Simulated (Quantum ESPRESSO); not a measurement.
# TaCo (Pm-3m) in Quantum ESPRESSO: reference runs, part 2 of 2

Quantum ESPRESSO 7.5. The steps go on from the part before.

**3. Single point, PBEsol, collinear spin, ferromagnetic start (atoms moved at random, drawn with an rms of 0.05 Å)**

Input file pw.in:

```
&CONTROL
  calculation = 'scf'
  prefix = 'pwscf'
  outdir = './tmp'
  pseudo_dir = './pseudo'
  tprnfor = .true.
  tstress = .true.
  disk_io = 'nowf'
/
&SYSTEM
  ibrav = 0
  nat = 2
  ntyp = 2
  ecutwfc = 56
  ecutrho = 448
  nbnd = 25
  occupations = 'smearing'
  smearing = 'fd'
  degauss = 0.00367493
  nspin = 2
  starting_magnetization(1) = 0
  starting_magnetization(2) = 0.1176
/
&ELECTRONS
  conv_thr = 4d-10
  electron_maxstep = 120
  mixing_beta = 0.3
/
ATOMIC_SPECIES
Ta   180.9479 ta_pbesol_v1.uspp.F.UPF
Co    58.9332 co_pbesol_v1.2.uspp.F.UPF
CELL_PARAMETERS angstrom
   3.0683990000    0.0000000000    0.0000000000
   0.0000000000    3.0683990000    0.0000000000
   0.0000000000    0.0000000000    3.0683990000
ATOMIC_POSITIONS crystal
Ta     0.0143280000    0.0042520000    0.0085600000
Co     0.5065580000    0.5016940000    0.4821610000
K_POINTS automatic
9 9 9 0 0 0
```

Potentials or basis: GBRV 1.5 PBEsol.

The run is started by

```
> OMP_NUM_THREADS=1 mpirun -n 2 pw.x -nk 2 -in pw.in > pw.out
```

pw.out:

```text
This program is part of the open-source Quantum ESPRESSO suite
     for quantum simulation of materials; please cite
         "P. Giannozzi et al., J. Phys.:Condens. Matter 21 395502 (2009);
         "P. Giannozzi et al., J. Phys.:Condens. Matter 29 465901 (2017);
         "P. Giannozzi et al., J. Chem. Phys. 152 154105 (2020);
     in publications or presentations arising from this work. More details at

     K-points division:     npool     =       2
     Subspace diagonalization in iterative solution of the eigenvalue problem:
     a serial algorithm will be used

     G-vector sticks info
     --------------------
     sticks:   dense  smooth     PW     G-vecs:    dense   smooth      PW
     Sum        1201     593    185                31343    11067    1863

     Using Slab Decomposition

     bravais-lattice index     =            0
     lattice parameter (alat)  =       5.7984  a.u.
     unit-cell volume          =     194.9540 (a.u.)^3
     number of atoms/cell      =            2
     number of atomic types    =            2
     number of electrons       =        30.00
     number of Kohn-Sham states=           25
     kinetic-energy cutoff     =      56.0000  Ry
     charge density cutoff     =     448.0000  Ry
     scf convergence threshold =      4.0E-10
     mixing beta               =       0.3000
     number of iterations used =            8  plain     mixing
     Exchange-correlation= SLA  PW   PSX  PSC
                           (   1   4  10   8   0   0   0)

     celldm(1)=   5.798434  celldm(2)=   0.000000  celldm(3)=   0.000000
     celldm(4)=   0.000000  celldm(5)=   0.000000  celldm(6)=   0.000000

     crystal axes: (cart. coord. in units of alat)
               a(1) = (   1.000000   0.000000   0.000000 )
               a(2) = (   0.000000   1.000000   0.000000 )
               a(3) = (   0.000000   0.000000   1.000000 )

     reciprocal axes: (cart. coord. in units 2 pi/alat)
               b(1) = (  1.000000  0.000000  0.000000 )
               b(2) = (  0.000000  1.000000  0.000000 )
               b(3) = (  0.000000  0.000000  1.000000 )

     PseudoPot. # 1 for Ta read from file:
     ta_pbesol_v1.uspp.F.UPF
     Pseudo is Ultrasoft + core correction, Zval = 13.0
     Generated by new atomic code, or converted to UPF format
     Using radial grid of  921 points,  7 beta functions with:
                l(1) =   0
                l(2) =   0
                l(3) =   1
                l(4) =   1
                l(5) =   2
                l(6) =   2
                l(7) =   3
     Q(r) pseudized with  6 coefficients,  rinner =    1.300   1.300   1.300
                                                       1.300   1.300   1.300
                                                       1.300

     PseudoPot. # 2 for Co read from file:
     co_pbesol_v1.2.uspp.F.UPF
     Pseudo is Ultrasoft + core correction, Zval = 17.0
     Generated by new atomic code, or converted to UPF format
     Using radial grid of  863 points,  6 beta functions with:
                l(1) =   0
                l(2) =   0
                l(3) =   1
                l(4) =   1
                l(5) =   2
                l(6) =   2
     Q(r) pseudized with  8 coefficients,  rinner =    1.200   1.200   1.200
                                                       1.200   1.200

     atomic species   valence    mass     pseudopotential
     Ta               13.00   180.94790     Ta( 1.00)
     Co               17.00    58.93320     Co( 1.00)

     Starting magnetic structure
     atomic species   magnetization
     Ta              0.000
     Co              0.118

     No symmetry found

   Cartesian axes

     site n.     atom                  positions (alat units)
         1        Ta     tau(   1) = (   0.0143280   0.0042520   0.0085600  )
         2        Co     tau(   2) = (   0.5065580   0.5016940   0.4821610  )

     number of k points=   365  Fermi-Dirac smearing, width (Ry)=  0.0037

     Number of k-points >= 100: set verbosity='high' to print them.

     Dense  grid:    31343 G-vectors     FFT dimensions: (  40,  40,  40)

     Smooth grid:    11067 G-vectors     FFT dimensions: (  27,  27,  27)

     Check: negative core charge=   -0.000009
     Generating pointlists ...
     new r_m :   0.3486 (alat units)  2.0211 (a.u.) for type    1
     new r_m :   0.3486 (alat units)  2.0211 (a.u.) for type    2

     Initial potential from superposition of free atoms

     starting charge      28.9990, renormalised to      30.0000

     negative rho (up, down):  4.841E-02 4.845E-02
     Starting wfcs are   26 randomized atomic wfcs

     Self-consistent Calculation

     iteration #  1     ecut=    56.00 Ry     beta= 0.30
     Davidson diagonalization with overlap
     ethr =  1.00E-02,  avg # of iterations =  3.8

     negative rho (up, down):  4.849E-02 4.857E-02

     total energy              =    -435.60611873 Ry
     estimated scf accuracy    <      11.70847762 Ry

     total magnetization       =     1.46 Bohr mag/cell
     absolute magnetization    =     1.56 Bohr mag/cell

     iteration #  2     ecut=    56.00 Ry     beta= 0.30
     Davidson diagonalization with overlap
     ethr =  1.00E-02,  avg # of iterations =  2.2

     negative rho (up, down):  4.831E-02 4.837E-02

     total energy              =    -439.85908143 Ry
     estimated scf accuracy    <      15.28547873 Ry

     total magnetization       =     0.08 Bohr mag/cell
     absolute magnetization    =     0.11 Bohr mag/cell

     iteration #  3     ecut=    56.00 Ry     beta= 0.30
     Davidson diagonalization with overlap
     ethr =  1.00E-02,  avg # of iterations =  2.0

     negative rho (up, down):  4.832E-02 4.838E-02

     total energy              =    -440.38008161 Ry
     estimated scf accuracy    <       3.65198167 Ry

     total magnetization       =     0.13 Bohr mag/cell
     absolute magnetization    =     0.33 Bohr mag/cell

     iteration #  4     ecut=    56.00 Ry     beta= 0.30
     Davidson diagonalization with overlap
     ethr =  1.00E-02,  avg # of iterations =  1.0

     negative rho (up, down):  4.848E-02 4.840E-02

     total energy              =    -440.36287397 Ry
     estimated scf accuracy    <       3.02639740 Ry

     total magnetization       =     0.17 Bohr mag/cell
     absolute magnetization    =     0.36 Bohr mag/cell

     iteration #  5     ecut=    56.00 Ry     beta= 0.30
     Davidson diagonalization with overlap
     ethr =  1.00E-02,  avg # of iterations =  1.0

     negative rho (up, down):  4.871E-02 4.865E-02

     total energy              =    -439.53985557 Ry
     estimated scf accuracy    <       4.24305803 Ry

     total magnetization       =     0.21 Bohr mag/cell
     absolute magnetization    =     0.24 Bohr mag/cell

     iteration #  6     ecut=    56.00 Ry     beta= 0.30
     Davidson diagonalization with overlap
     ethr =  1.00E-02,  avg # of iterations =  1.0

     negative rho (up, down):  4.876E-02 4.876E-02

     total energy              =    -439.96802307 Ry
     estimated scf accuracy    <       1.86599978 Ry

     total magnetization       =     1.33 Bohr mag/cell
     absolute magnetization    =     1.41 Bohr mag/cell
[... 583 lines left out ...]
     total energy              =    -440.03489243 Ry
     estimated scf accuracy    <       0.00000005 Ry

     total magnetization       =     0.00 Bohr mag/cell
     absolute magnetization    =     0.00 Bohr mag/cell

     iteration # 56     ecut=    56.00 Ry     beta= 0.30
     Davidson diagonalization with overlap
     ethr =  1.72E-10,  avg # of iterations =  1.0

     negative rho (up, down):  4.936E-02 4.936E-02

     total energy              =    -440.03489243 Ry
     estimated scf accuracy    <       0.00000002 Ry

     total magnetization       =     0.00 Bohr mag/cell
     absolute magnetization    =     0.00 Bohr mag/cell

     iteration # 57     ecut=    56.00 Ry     beta= 0.30
     Davidson diagonalization with overlap
     ethr =  7.00E-11,  avg # of iterations =  1.0

     negative rho (up, down):  4.936E-02 4.936E-02

     total energy              =    -440.03489243 Ry
     estimated scf accuracy    <       0.00000002 Ry

     total magnetization       =     0.00 Bohr mag/cell
     absolute magnetization    =     0.00 Bohr mag/cell

     iteration # 58     ecut=    56.00 Ry     beta= 0.30
     Davidson diagonalization with overlap
     ethr =  7.00E-11,  avg # of iterations =  1.0

     negative rho (up, down):  4.936E-02 4.936E-02

     total energy              =    -440.03489243 Ry
     estimated scf accuracy    <          3.5E-09 Ry

     total magnetization       =     0.00 Bohr mag/cell
     absolute magnetization    =     0.00 Bohr mag/cell

     iteration # 59     ecut=    56.00 Ry     beta= 0.30
     Davidson diagonalization with overlap
     ethr =  1.16E-11,  avg # of iterations =  1.1

     negative rho (up, down):  4.936E-02 4.936E-02

     Magnetic moment per site  (integrated on atomic sphere of radius R)
     atom   1 (R=0.349)  charge=  9.9185  magn= -0.0000
     atom   2 (R=0.349)  charge= 15.9529  magn=  0.0000

     End of self-consistent calculation

     Number of k-points >= 100: set verbosity='high' to print the bands.

     the Fermi energy is    18.9717 ev

!    total energy              =    -440.03489243 Ry
     estimated scf accuracy    <          1.1E-11 Ry
     smearing contrib. (-TS)   =      -0.00200831 Ry
     internal energy E=F+TS    =    -440.03288412 Ry

     The total energy is F=E-TS. E is the sum of the following terms:
     one-electron contribution =    -196.12325750 Ry
     hartree contribution      =     115.49472219 Ry
     xc contribution           =     -74.28738738 Ry
     ewald contribution        =    -285.11696143 Ry

     total magnetization       =     0.00 Bohr mag/cell
     absolute magnetization    =     0.00 Bohr mag/cell

     convergence has been achieved in  59 iterations

     negative rho (up, down):  4.936E-02 4.936E-02

     Forces acting on atoms (cartesian axes, Ry/au):

     atom    1 type  1   force =    -0.00283985   -0.00093683   -0.00962810
     atom    2 type  2   force =     0.00283985    0.00093683    0.00962810

     Total force =     0.014258     Total SCF correction =     0.000002

     Computing stress (Cartesian axis) and pressure

     negative rho (up, down):  4.936E-02 4.936E-02
          total   stress  (Ry/bohr**3)                   (kbar)     P=     -101.43
  -0.00068688   0.00000016   0.00000133         -101.04        0.02        0.20
   0.00000016  -0.00068707   0.00000045            0.02     -101.07        0.07
   0.00000133   0.00000045  -0.00069452            0.20        0.07     -102.17

=------------------------------------------------------------------------------=
   JOB DONE.
=------------------------------------------------------------------------------=
```

Run time: 13 min. Hardware: 2 MPI ranks of Arm Neoverse V2, shared host; peak memory 0.7 GiB.

Results:

```yaml
Free_energy: -5986.9797 eV
Pressure: -10.1 GPa
Largest_force: 0.259 eV/Å
Band_gap_on_the_k_mesh: none (metal or under the smearing width)
Net_moment: 0.00 μB per cell
Absolute_moment: 0.00 μB per cell
Valence_electrons_inside_the_program's_atomic_spheres: Ta 9.92; Co 15.95
```

Forces in eV/Å, atoms in the order of the input:
```
Ta  -0.073 -0.024 -0.248
Co   0.073  0.024  0.248
```

Levels at points of the mesh, in eV from the Fermi level:
Spin up:
| k point | band 11 | band 12 | band 13 | band 14 | band 15 | band 16 | band 17 | band 18 | band 19 | band 20 |
| --- | --- | --- | --- | --- | --- | --- | --- | --- | --- | --- |
| (0.00, 0.00, 0.00) | -4.50 | -1.69 | -1.65 | -1.65 | 0.52 | 0.57 | 4.09 | 4.09 | 4.12 | 8.06 |
Spin down:
```
           k point  band 13  band 14  band 15  band 16  band 17  band 18
(0.00, 0.00, 0.00)    -1.65    -1.65     0.52     0.57     4.09     4.09
```

Caveat: the starting moments collapsed, and a magnetic state may lie lower. Spin-orbit coupling is left out, which matters for the levels of Ta.
